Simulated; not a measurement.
# Ba2GdTaO6 (I4/m): melt, quench and glass, part 2 of 4

What does a liquid and a glass of the formula of Ba2GdTaO6 (I4/m) look like? Random packing, a short run at 3300 K, a quench and a relaxation.

DFT PBE, scalar-relativistic, plane waves, PAW. The steps go on from the part before.

## (8) Positions and forces

Extended XYZ, with forces in eV/Å:

```xyz
10
Lattice="5.757 0.000 0.000 0.000 5.757 0.000 0.000 0.000 5.757" Properties=species:S:1:pos:R:3:forces:R:3 pbc="T T T" time_fs=60.0 T=2510 dE=-0.1686
Ba    3.936    5.612    1.414   -0.033    2.333    2.784
Ba    1.261    3.171    2.313   -0.886    3.912   -5.340
Gd    3.573    2.331    5.023   -2.454   -1.389   -0.789
O     2.295    1.562    3.300    1.000   -3.214    0.984
O     4.069    3.874    6.060    0.849    0.046    0.527
O     1.443    2.798   -0.573    0.512    0.108    0.125
O     1.571    6.372    6.156   -0.884   -0.225   -1.211
O     0.667   -0.566    3.359   -1.162    2.313    1.103
O     5.214    2.261    3.611   -0.636   -1.761   -0.147
Ta    6.496    1.058    4.367    3.694   -2.124    1.962
10
Lattice="5.757 0.000 0.000 0.000 5.757 0.000 0.000 0.000 5.757" Properties=species:S:1:pos:R:3:forces:R:3 pbc="T T T" time_fs=120.0 T=2982 dE=-0.8911
Ba    3.761    5.859    1.329    1.246   -0.898    2.710
Ba    1.439    3.612    2.250   -1.937    1.125   -1.324
Gd    3.414    2.286    5.107    0.672    0.765    0.528
O     2.293    0.628    3.346    3.464    0.004   -2.861
O     3.921    2.948    7.051   -0.348    0.575   -1.770
O     1.601    3.001   -1.341    0.446   -0.553    1.080
O     1.425    6.554    6.220   -0.376    0.773   -2.070
O    -0.004   -0.529    3.573    0.174   -0.497   -0.020
O     5.053    1.732    3.792   -5.187    3.791   -2.233
Ta    6.577    1.073    4.263    1.845   -5.085    5.960
10
Lattice="5.757 0.000 0.000 0.000 5.757 0.000 0.000 0.000 5.757" Properties=species:S:1:pos:R:3:forces:R:3 pbc="T T T" time_fs=180.0 T=3971 dE=0.1602
Ba    3.607    5.928    1.729    2.924    1.367   -0.725
Ba    1.046    3.895    2.485   -2.944   -1.315   -3.382
Gd    3.704    2.633    5.115    2.421    0.200   -1.163
O     2.110    0.050    3.354    3.401   -3.239   -1.996
O     5.194    2.581    6.742   -2.711    0.641   -2.784
O     2.241    2.482   -2.152    0.433   -0.583    0.660
O     1.538    6.731    5.594    2.340    0.228    5.793
O    -0.645   -0.464    3.851    0.863    0.278    0.852
O     5.248    2.194    3.307   -0.702   -0.788    2.500
Ta    6.537    0.917    4.034   -6.025    3.211    0.245
10
Lattice="5.757 0.000 0.000 0.000 5.757 0.000 0.000 0.000 5.757" Properties=species:S:1:pos:R:3:forces:R:3 pbc="T T T" time_fs=240.0 T=3538 dE=-1.3721
Ba    3.685    6.066    1.607    2.209   -1.105    0.432
Ba    0.717    3.739    2.488   -1.163    1.678   -2.799
Gd    3.588    2.741    5.091    0.982    1.385    1.608
O     1.780    0.166    2.827   -2.067   -1.866    0.669
O     4.650    2.322    6.977   -0.336    1.144   -2.384
O     2.110    2.311   -2.181    0.868    1.979    0.874
O     1.765    6.376    5.810    0.612    1.304   -0.351
O    -0.507   -0.398    4.674    0.584    1.361   -1.198
O     4.927    2.631    3.689    1.863   -3.088    0.896
Ta    6.684    0.991    4.215   -3.551   -2.793    2.254
10
Lattice="5.757 0.000 0.000 0.000 5.757 0.000 0.000 0.000 5.757" Properties=species:S:1:pos:R:3:forces:R:3 pbc="T T T" time_fs=300.0 T=1730 dE=-2.2786
Ba    3.864    6.133    1.816   -1.916   -0.164    0.503
Ba    0.351    3.788    1.950    2.231   -1.296    0.950
Gd    3.407    2.909    5.234    1.162   -0.757   -1.430
O     1.277    0.091    2.418    0.027    1.649    4.129
O     4.744    2.272    6.945   -2.580    0.350   -3.317
O     2.044    2.365   -2.042    0.494    0.992   -1.118
O     2.019    6.924    5.839   -0.223   -0.855   -1.211
O    -0.564   -0.707    4.832    0.923    1.420   -0.547
O     5.250    2.134    3.708   -0.878   -1.480    1.372
Ta    6.542    0.871    4.163    0.761    0.143    0.669
10
Lattice="5.757 0.000 0.000 0.000 5.757 0.000 0.000 0.000 5.757" Properties=species:S:1:pos:R:3:forces:R:3 pbc="T T T" time_fs=360.0 T=3283 dE=-2.1981
Ba    3.794    6.288    1.785   -0.203   -0.304   -0.024
Ba    0.104    4.063    2.083    2.162   -2.284    0.361
Gd    3.443    3.043    5.187    0.360   -0.759   -1.931
O     1.795   -0.052    2.818   -0.893   -1.746   -0.785
O     4.679    2.333    6.593    0.204    1.769    0.158
O     1.972    2.395   -2.083    2.269    5.499   -2.763
O     2.248    6.659    5.626    1.083    1.288    1.507
O     0.147   -0.690    5.206   -0.643   -0.150   -0.014
O     5.024    1.555    3.853   -0.355    1.138   -0.348
Ta    6.821    0.961    4.151   -3.984   -4.451    3.840
10
Lattice="5.757 0.000 0.000 0.000 5.757 0.000 0.000 0.000 5.757" Properties=species:S:1:pos:R:3:forces:R:3 pbc="T T T" time_fs=420.0 T=4268 dE=-1.9195
Ba    3.697    6.490    1.588   -1.437    1.680    1.248
Ba    0.182    4.271    2.374    1.670   -0.343    0.766
Gd    3.770    3.428    4.934   -0.892   -2.234   -1.224
O     2.257   -0.324    3.891   -0.347   -0.134    0.283
O     5.060    3.132    6.558   -2.611   -0.673   -1.749
O     1.374    2.629   -2.286    1.248   -1.965    0.844
O     1.953    7.443    5.949   -0.130   -0.377   -1.722
O    -0.469    0.326    5.727    2.045   -2.009   -1.779
O     4.764    1.790    3.679    0.021    0.164    0.642
Ta    6.688    0.892    4.462    0.435    5.891    2.689
10
Lattice="5.757 0.000 0.000 0.000 5.757 0.000 0.000 0.000 5.757" Properties=species:S:1:pos:R:3:forces:R:3 pbc="T T T" time_fs=480.0 T=3043 dE=-0.6425
Ba    3.349    6.449    1.750    0.037    0.255    0.367
Ba    0.367    4.379    2.649   -0.285   -2.493   -2.172
Gd    3.596    3.389    4.622    0.222    1.800    0.374
O     2.155   -0.049    3.931    1.105   -3.005   -0.137
O     3.648    4.092    7.129    0.974    0.403   -0.726
O     1.491    2.229   -2.687    2.494    0.468    0.251
O     2.718    7.771    5.590   -3.858   -2.594    0.617
O     0.096   -0.378    5.992    1.598    2.793   -2.312
O     5.274    1.922    3.986   -4.889    0.684    0.765
Ta    6.705    1.052    4.701    2.603    1.690    2.973
```

## (9) The quench, with velocities drawn anew

input.yaml

```yaml
crystal:
  lattice:
    - [5.7568276786, 0.0, 0.0]
    - [0.0, 5.7568276786, 0.0]
    - [0.0, 0.0, 5.7568276786]
  atoms:
    - { symbol: Ba, position: [0.5817719954, 0.1203054358, 0.3039514001] }
    - { symbol: Ba, position: [0.0637183184, 0.7606180271, 0.4601831438] }
    - { symbol: Gd, position: [0.6246328397, 0.5887578525, 0.8028129024], spin: 7.46 }
    - { symbol: O, position: [0.3743990786, 0.9914290604, 0.6829182456] }
    - { symbol: O, position: [0.633737771, 0.7108246394, 0.2382983123] }
    - { symbol: O, position: [0.259019185, 0.3872638488, 0.5332700683] }
    - { symbol: O, position: [0.4721316925, 0.3499007187, 0.9710024301] }
    - { symbol: O, position: [0.0166729598, 0.9342861786, 0.0408180078] }
    - { symbol: O, position: [0.9160496392, 0.3338000466, 0.692467849] }
    - { symbol: Ta, position: [0.164723486, 0.1826649504, 0.8165494062] }
basis:
  ecutwfc: 420
kpoints:
  mp_grid: { grid: [1, 1, 1] }
hamiltonian:
  xc: pbe
scf:
  occupations: { method: gaussian, width: 0.1 }
  lower_state_search: "off"
  convergence: { dr2_threshold: 1.0e-06 }
output:
  forces: true
  stress: true
  eigenvalues: true
  populations: true
magnetization:
  spin_polarized: true
md:
  timestep: 2.0
  n_steps: 240
  ensemble: nvt_langevin
  friction: 0.04
  temperature: 3300
  initial_velocities: maxwell_boltzmann
  seed: 805909
  temperature_schedule: [{ n_steps: 240, end_temperature: 300 }]
```

The run is started by

```sh
$ dft run input.yaml --threads 8 --pin off --max-ram 14336MiB --backend cpu --events-out ev --progress --plain --runs-dir out
```

The program printed, cut to the lines that bear on the results:

```text
Warning: md: disabling space-group detection — thermal motion breaks the input geometry's symmetry, so no spatial operation reduces the k-mesh or symmetrises the density; time reversal is kept, so that k and −k are solved as one point where they differ and the mesh holds both, and exact [...]
Warning: scf.convergence.dr2_threshold = 1e-6 eV is looser than this run's default, which is 1e-7 eV or tighter. The error in the forces grows as the threshold's square root, so leave the key out unless less accurate forces are enough
Warning: output.stress: scf.convergence.dr2_threshold = 1e-6 eV is looser than the 1e-9 eV advised for a printed stress (1e-10 eV for each atom of the cell: 10). What an SCF threshold leaves in a stress goes as its square root, and in the free energy as the threshold itself, and one [...]
Warning: RAYON_NUM_THREADS=8 ignored (pool sized by the plan → 8); use --threads N
[...]
md step     0: t =     0.00 fs  T =  2970.0 K (target 3300.0 K)  F+E_penalty+E_count = -34575.28153550 eV  E_kin = 3.839022 eV  P_inst = 4.8062 GPa  (19 SCF iters)
[...]
md step     8: t =    16.00 fs  T =  3869.7 K (target 3206.2 K)  F+E_penalty+E_count = -34575.20615892 eV  E_kin = 5.001972 eV  P_inst = -2.9291 GPa  (13 SCF iters)
[...]
md step    16: t =    32.00 fs  T =  4792.3 K (target 3106.2 K)  F+E_penalty+E_count = -34576.73402437 eV  E_kin = 6.194582 eV  P_inst = 6.8327 GPa  (9 SCF iters)
[...]
md step    24: t =    48.00 fs  T =  2451.4 K (target 3006.2 K)  F+E_penalty+E_count = -34577.35216083 eV  E_kin = 3.168631 eV  P_inst = -0.7880 GPa  (8 SCF iters)
[...]
md step    32: t =    64.00 fs  T =  3333.1 K (target 2906.2 K)  F+E_penalty+E_count = -34576.81378292 eV  E_kin = 4.308380 eV  P_inst = -4.1632 GPa  (8 SCF iters)
md step    33: t =    66.00 fs  T =  3480.9 K (target 2893.8 K)  F+E_penalty+E_count = -34576.82439672 eV  E_kin = 4.499356 eV  P_inst = -3.6229 GPa  (8 SCF iters)
```

## (10) The output, continued: quench, thermostat set-point from 3300 to 300 K

The log, continued, cut to the lines that bear on the results:

```text
md step    34: t =    68.00 fs  T =  3389.2 K (target 2881.2 K)  F+E_penalty+E_count = -34576.89059630 eV  E_kin = 4.380816 eV  P_inst = -2.7337 GPa  (8 SCF iters)
[...]
md step    62: t =   124.00 fs  T =  2599.6 K (target 2531.2 K)  F+E_penalty+E_count = -34577.46301760 eV  E_kin = 3.360300 eV  P_inst = 1.0205 GPa  (9 SCF iters)
[...]
md step   118: t =   236.00 fs  T =  1506.8 K (target 1831.2 K)  F+E_penalty+E_count = -34579.93000428 eV  E_kin = 1.947634 eV  P_inst = 0.4312 GPa  (8 SCF iters)
[...]
md step   146: t =   292.00 fs  T =  2297.0 K (target 1481.3 K)  F+E_penalty+E_count = -34579.92839733 eV  E_kin = 2.969040 eV  P_inst = 3.6653 GPa  (9 SCF iters)
md step   147: t =   294.00 fs  T =  2217.2 K (target 1468.7 K)  F+E_penalty+E_count = -34579.84235698 eV  E_kin = 2.865931 eV  P_inst = 3.3988 GPa  (9 SCF iters)
```

## (11) The log goes on: quench, thermostat set-point from 3300 to 300 K

The log, continued, cut to the lines that bear on the results:

```text
md step   148: t =   296.00 fs  T =  2146.9 K (target 1456.2 K)  F+E_penalty+E_count = -34579.69226772 eV  E_kin = 2.775087 eV  P_inst = 3.3728 GPa  (9 SCF iters)
[...]
md step   171: t =   342.00 fs  T =  1279.3 K (target 1168.8 K)  F+E_penalty+E_count = -34580.22622189 eV  E_kin = 1.653572 eV  P_inst = -0.6654 GPa  (7 SCF iters)
[...]
--- Löwdin populations: 10 sites ---
  site symbol       q [e]    m [muB]
     0     Ba      8.1474     0.0003
     1     Ba      8.1418     0.0001
     2     Gd     17.1425     6.9447
     3      O      6.8477    -0.0008
     4      O      6.9212     0.0277
     5      O      6.9410     0.0146
     6      O      6.8818     0.0021
     7      O      6.8270     0.0005
     8      O      6.8770     0.0009
     9     Ta     11.4360     0.0035
  spilling = 0.009616 (of n_electrons = 87.000000)
```

Run time: 2.4 min. Hardware: 8 threads of Arm Neoverse V2, shared host; peak memory 0.46 GiB.

## (12) What the atoms did

The trajectory, every 13 steps (energies from step 0); msd is the mean square displacement from the start, the centre of mass held:

```csv
time (fs),T (K),potential energy change (meV/atom),pressure (GPa),msd O (Å²),msd Ba (Å²),msd Gd (Å²),msd Ta (Å²)
0.0,2970,0.0,4.8,0.000,0.000,0.000,0.000
26.0,4565,-180.0,-0.2,0.263,0.028,0.006,0.000
52.0,2383,-202.8,-2.2,0.725,0.048,0.040,0.001
78.0,2302,-137.3,6.3,0.641,0.067,0.172,0.020
104.0,3239,-194.8,0.7,0.582,0.126,0.249,0.030
130.0,2784,-274.1,2.7,0.597,0.211,0.248,0.036
156.0,2888,-361.5,3.3,0.597,0.266,0.239,0.035
182.0,2757,-271.6,5.8,0.830,0.285,0.324,0.042
208.0,3009,-316.5,6.4,0.892,0.304,0.344,0.038
234.0,1640,-472.1,0.8,0.927,0.312,0.259,0.036
260.0,1632,-404.1,1.4,0.992,0.408,0.184,0.083
286.0,2030,-464.9,3.7,0.792,0.559,0.193,0.108
312.0,1198,-355.8,0.0,0.897,0.666,0.154,0.106
338.0,1409,-481.5,0.2,0.978,0.633,0.207,0.053
364.0,1335,-515.4,-4.9,0.784,0.580,0.200,0.026
390.0,487,-506.9,2.3,0.748,0.592,0.218,0.015
416.0,624,-558.3,0.1,0.763,0.657,0.187,0.023
442.0,494,-554.2,-1.7,0.858,0.659,0.122,0.032
468.0,370,-605.6,-0.8,0.939,0.624,0.121,0.033
480.0,541,-612.1,-3.0,0.985,0.592,0.121,0.029
```

time (fs), T (K) and a bar:
```
      0.0       2970 ######################
     20.0       3934 ##############################
     42.0       3191 ########################
     62.0       3471 ##########################
     84.0       2190 ###############
    104.0       3239 ########################
    126.0       2745 ####################
    146.0       3044 ######################
    166.0       3085 #######################
    188.0       2307 ################
    208.0       3009 ######################
    230.0       2024 ##############
    250.0       1309 ########
    272.0       1155 ######
    292.0       2297 ################
    314.0       1186 #######
    334.0       1607 ##########
    354.0        925 ####
    376.0        944 ####
    396.0        692 ##
    418.0        642 ##
    438.0        736 ###
    460.0        417 
    480.0        541 #
```

Pair distribution over the second half of the run:

```csv
r (Å),g O–O,g Ba–O
0.68,0.00,0.00
0.84,0.00,0.00
1.00,0.00,0.00
1.16,0.00,0.00
1.32,0.00,0.00
1.48,0.00,0.00
1.64,0.00,0.00
1.80,0.00,0.00
1.96,0.00,0.03
2.12,0.00,0.28
2.28,0.00,1.15
2.44,0.16,2.05
2.60,1.07,2.20
2.76,2.60,2.54
```

## (13) Positions and forces

Extended XYZ, with forces in eV/Å:

```xyz
10
Lattice="5.757 0.000 0.000 0.000 5.757 0.000 0.000 0.000 5.757" Properties=species:S:1:pos:R:3:forces:R:3 pbc="T T T" time_fs=60.0 T=3414 dE=-1.7256
Ba    3.599    0.752    1.757   -0.534    0.598   -0.074
Ba    0.458    4.435    2.478    1.088   -2.733   -1.391
Gd    3.392    3.215    4.597   -1.793    2.248    1.628
O     2.287    5.322    4.174   -1.992    1.722   -0.433
O     3.467    4.385    0.654    0.145   -1.339    0.972
O     1.875    2.217    2.941   -0.048   -0.387    2.230
O     1.133    2.683    5.906    0.795   -3.361   -2.283
O    -0.416    5.849   -0.203    2.217    0.093   -0.642
O     4.962    1.924    3.865    1.288   -0.090   -0.779
Ta    0.909    1.105    4.709   -1.166    3.249    0.772
10
Lattice="5.757 0.000 0.000 0.000 5.757 0.000 0.000 0.000 5.757" Properties=species:S:1:pos:R:3:forces:R:3 pbc="T T T" time_fs=120.0 T=2274 dE=-1.8661
Ba    3.592    1.045    2.149    0.024   -1.023   -1.076
Ba    0.585    4.341    2.572   -0.562   -0.379   -1.273
Gd    3.177    3.098    4.743    2.765    3.977    3.176
O     2.121    5.716    4.408    1.054    1.136   -1.124
O     3.694    3.957    1.081    0.555   -0.205   -0.750
O     2.013    2.522    3.053   -0.711   -0.888    2.795
O     1.645    2.267    6.274   -0.849   -1.115   -0.360
O    -0.224    5.371   -0.644   -0.038    2.958    0.767
O     5.231    2.313    3.977   -1.194   -0.016    0.124
Ta    0.805    1.281    4.919   -1.043   -4.446   -2.281
10
Lattice="5.757 0.000 0.000 0.000 5.757 0.000 0.000 0.000 5.757" Properties=species:S:1:pos:R:3:forces:R:3 pbc="T T T" time_fs=180.0 T=2650 dE=-2.6610
Ba    3.865    0.964    1.968   -0.297    0.754    1.210
Ba    0.777    4.250    2.486   -1.158   -1.607   -1.333
Gd    3.200    3.157    5.046    4.315    2.979    2.196
O     1.852    5.518    4.138    1.231   -0.565    1.948
O     4.578    3.402    1.479   -1.495   -0.840   -1.450
O     1.965    2.252    3.851    0.868    1.243   -3.135
O     1.547    2.145    6.457    1.976    0.821    1.619
O    -0.535    5.825    0.006    0.985    0.198    0.028
O     5.200    1.970    4.017   -0.695    0.923    0.344
Ta    0.918    1.207    5.037   -5.730   -3.907   -1.427
10
Lattice="5.757 0.000 0.000 0.000 5.757 0.000 0.000 0.000 5.757" Properties=species:S:1:pos:R:3:forces:R:3 pbc="T T T" time_fs=240.0 T=1563 dE=-4.4480
Ba    3.815    0.976    2.042    0.121   -0.168    1.554
Ba    0.861    4.172    2.245   -0.684   -1.074   -0.200
Gd    3.477    3.319    5.204    1.176   -0.100   -1.253
O     1.866    5.361    4.297    1.640   -0.096   -0.909
O     4.939    2.739    1.104   -1.510    1.182   -0.999
O     2.235    2.648    3.435    1.552   -0.860    1.451
O     1.994    1.744    6.304    0.790    1.077   -0.408
O    -0.186    5.569   -0.018   -1.008    0.465   -0.004
O     5.374    2.189    4.111   -1.615    0.042   -0.818
Ta    0.919    1.105    4.898   -0.462   -0.467    1.585
10
Lattice="5.757 0.000 0.000 0.000 5.757 0.000 0.000 0.000 5.757" Properties=species:S:1:pos:R:3:forces:R:3 pbc="T T T" time_fs=300.0 T=2019 dE=-4.1134
Ba    4.039    1.113    2.205   -2.491   -1.342   -1.587
Ba    0.816    4.220    2.028    0.688   -0.880    0.145
Gd    3.551    3.191    5.046   -1.379    0.772   -1.184
O     1.867    5.418    4.330    0.709   -0.894   -0.298
O     4.751    3.075    0.930   -0.679   -0.809    0.892
O     2.002    2.290    3.524    1.403    0.666    0.903
O     1.754    1.818    6.392    0.540    0.239   -0.860
O    -0.357    5.481    0.065   -0.113    1.586   -1.072
O     5.260    1.919    3.901   -2.097    2.057    0.521
Ta    0.803    1.086    4.909    3.418   -1.396    2.539
10
Lattice="5.757 0.000 0.000 0.000 5.757 0.000 0.000 0.000 5.757" Properties=species:S:1:pos:R:3:forces:R:3 pbc="T T T" time_fs=360.0 T=1381 dE=-5.2187
Ba    4.005    1.039    2.157   -0.791   -0.555    0.604
Ba    0.820    4.127    1.957   -0.159   -1.383    0.319
Gd    3.455    3.287    4.975    0.186    0.570   -0.492
O     1.942    5.029    4.229   -0.256    1.666    0.269
O     4.329    3.069    1.116    0.723    1.123   -0.074
O     2.082    2.139    3.331    0.023   -0.817    1.001
O     2.002    1.755    6.217   -1.633   -0.919   -1.764
O    -0.545    5.693   -0.422    1.015    0.791   -0.129
O     5.372    2.413    4.108   -0.079   -0.841   -0.221
Ta    0.956    1.023    4.745    0.972    0.365    0.487
10
Lattice="5.757 0.000 0.000 0.000 5.757 0.000 0.000 0.000 5.757" Properties=species:S:1:pos:R:3:forces:R:3 pbc="T T T" time_fs=420.0 T=501 dE=-5.5469
Ba    3.933    1.104    2.207    0.058   -0.840   -1.005
Ba    0.899    3.903    1.957   -0.390   -0.219    0.328
Gd    3.459    3.388    4.869    1.117    0.439    1.055
O     2.042    5.026    4.323   -0.069    1.667   -0.640
O     4.438    3.271    1.032   -0.218   -0.333   -0.155
O     2.309    2.186    3.505   -0.271   -0.242   -1.007
O     1.856    1.873    6.131   -0.097   -0.227   -0.025
O    -0.246    5.695   -0.280   -0.971    0.155   -0.250
O     5.427    2.286    3.813    0.265   -0.811    0.584
Ta    1.008    1.025    4.687    0.576    0.412    1.116
10
Lattice="5.757 0.000 0.000 0.000 5.757 0.000 0.000 0.000 5.757" Properties=species:S:1:pos:R:3:forces:R:3 pbc="T T T" time_fs=480.0 T=541 dE=-6.1208
Ba    3.902    1.040    2.188   -0.297   -0.856   -0.330
Ba    0.906    3.843    2.029   -0.468   -0.131    0.376
Gd    3.594    3.462    4.882    0.982    1.243   -0.371
O     2.131    5.336    4.069    0.140    0.351    0.132
O     4.469    3.152    0.946   -0.149   -0.198    0.801
O     2.328    2.316    3.484   -0.700   -0.206    0.788
O     1.633    1.635    6.423    0.020   -0.464   -1.167
O    -0.377    5.428   -0.605    0.865    1.225   -0.386
O     5.344    2.159    3.921    0.738    0.002    0.154
Ta    1.011    1.019    4.752   -1.131   -0.966    0.004
```

## (14) Relaxing the quenched cell, volume free

input.yaml

```yaml
crystal:
  lattice:
    - [5.7568276786, 0.0, 0.0]
    - [0.0, 5.7568276786, 0.0]
    - [0.0, 0.0, 5.7568276786]
  atoms:
    - { symbol: Ba, position: [0.6778775448, 0.1805972649, 0.3801028372] }
    - { symbol: Ba, position: [0.1573548991, 0.6675185991, 0.3524661965] }
    - { symbol: Gd, position: [0.6243872124, 0.6013513812, 0.8480593658], spin: 7.46 }
    - { symbol: O, position: [0.3701496043, 0.9269315429, 0.7068843254] }
    - { symbol: O, position: [0.7763694874, 0.5474523102, 0.1642437855] }
    - { symbol: O, position: [0.4043199778, 0.4023350573, 0.6051221307] }
    - { symbol: O, position: [0.2836507848, 0.2839257655, 0.1157956995] }
    - { symbol: O, position: [0.9345595155, 0.9428439444, 0.894862101] }
    - { symbol: O, position: [0.9282194196, 0.3749575624, 0.6810884931] }
    - { symbol: Ta, position: [0.1755973221, 0.1770444571, 0.8254629385] }
basis:
  ecutwfc: 420
kpoints:
  mp_grid: { grid: [1, 1, 1] }
hamiltonian:
  xc: pbe
scf:
  occupations: { method: gaussian, width: 0.05 }
  lower_state_search: "off"
output:
  forces: true
  stress: true
  eigenvalues: true
  populations: true
  hubbard: { sites: [{ species: Gd, l: f }] }
magnetization:
  spin_polarized: true
relax:
  adjacent_minimum: "off"
  f_tol: 0.05
  max_steps: 45
  cell: { stress_tol: 0.3, fix: [shape] }
```

The run is started by

```sh
$ dft run input.yaml --threads 8 --pin off --max-ram 14336MiB --backend cpu --events-out ev --progress --plain --runs-dir out
```

The program printed, cut to the lines that bear on the results:

```text
Warning: RAYON_NUM_THREADS=8 ignored (pool sized by the plan → 8); use --threads N
Gd: projections on atomic orbitals take those of the free atom [Kr 4d10] 4f7 5s2 5p6 5d1 6s2, of charge +0.00 (hamiltonian.pseudopotentials.projection_atoms); the dataset's partial waves leave at most 2.5e-4 of an orbital's norm unspanned inside its sphere
[...]
[... 2 set-up lines as earlier in the session ...]
[...]
spin=Collinear: Resta preconditioning applied to the charge; magnetization (m = ρ↑ − ρ↓) channel mixes plain (no charge-response kernel on spin).
[...]
SCF iter   6: F=—  HF=-34582.057747 eV  |F-HF|=—  |Δ(HF+E_count)|=   1.95e-5  Δρ=7.74e-5 (↑7.23e-5 ↓7.74e-5)  dr2=5.13e-5  dr2_m=5.45e-7  M=7.000 μB ∫|m|=7.053 μB  β_m=0.69  ethr=2.63e-7  ⟨swp⟩=2.0  Hψ=195  notcnv=0
```

(Part 2 of 4 ends here.)
